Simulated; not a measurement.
The system is CuO2.

```
Cu O
1.0
     1.41261   -5.21075    0.00000
     1.41261    5.21075    0.00000
     0.00000    0.00000    4.34342
Cu O
2 4
Direct
  0.16725 0.83275 0.75000
  0.83275 0.16725 0.25000
  0.78897 0.21103 0.75000
  0.21103 0.78897 0.25000
  0.55149 0.44851 0.75000
  0.44851 0.55149 0.25000
```

The cell comes from a database or a generator and needn't be the stable form of this composition.

Base run:

* Program: an electronic-structure code
* Functional: r2SCAN
* Potentials or basis: built-in PAW
* Cutoff: 500 eV
* Density cutoff: 2000 eV
* k mesh: 10 × 10 × 6
* Occupations: fermi-dirac, width 0.05 eV
* Spin: no spin polarisation

Its results: band gap on the k mesh none (metal or under the smearing width); pressure -9.3 GPa; largest force 0.557 eV/Å.

Problem. After a change of settings the same cell gave: band gap on the k mesh none (metal or under the smearing width); pressure -14.9 GPa; largest force 0.791 eV/Å. Which change was it?
A. functional from r2SCAN to PBE; cutoff from 500 eV to 420 eV; density cutoff from 2000 eV to 1680 eV
B. functional from r2SCAN to PBEsol; cutoff from 500 eV to 420 eV; density cutoff from 2000 eV to 1680 eV; k mesh from 10 × 10 × 6 to 8 × 8 × 6
C. functional from r2SCAN to LDA; cutoff from 500 eV to 420 eV; density cutoff from 2000 eV to 1680 eV
D. functional from r2SCAN to PBEsol; cutoff from 500 eV to 420 eV; density cutoff from 2000 eV to 1680 eV

Solution. C.

Caveats: the run has no spin polarisation; semilocal functionals often make such compounds metallic where correlation or magnetic order opens a gap, which also shifts bond lengths; the PAW data sets come from PBE, with cores solved anew for the run's functional, which leaves a small shift of forces and pressure.

Not every run made on this cell is shown here.

Run times: 5 timed runs behind this (inputs of 6 atoms) needed 13 to 47 s of wall time each (median 27 s), on 1 to 2 threads of various AMD EPYC, Arm Neoverse and Intel Xeon processors. Of these: PBE band structure, 19 s on 2 threads; LDA band structure, 27 s on 2 threads; r2SCAN band structure, 40 s on 2 threads; PBEsol band structure, 47 s on one thread. Each time covers all that its run computed. The hosts were shared, so the times are rough. The program was a development build.
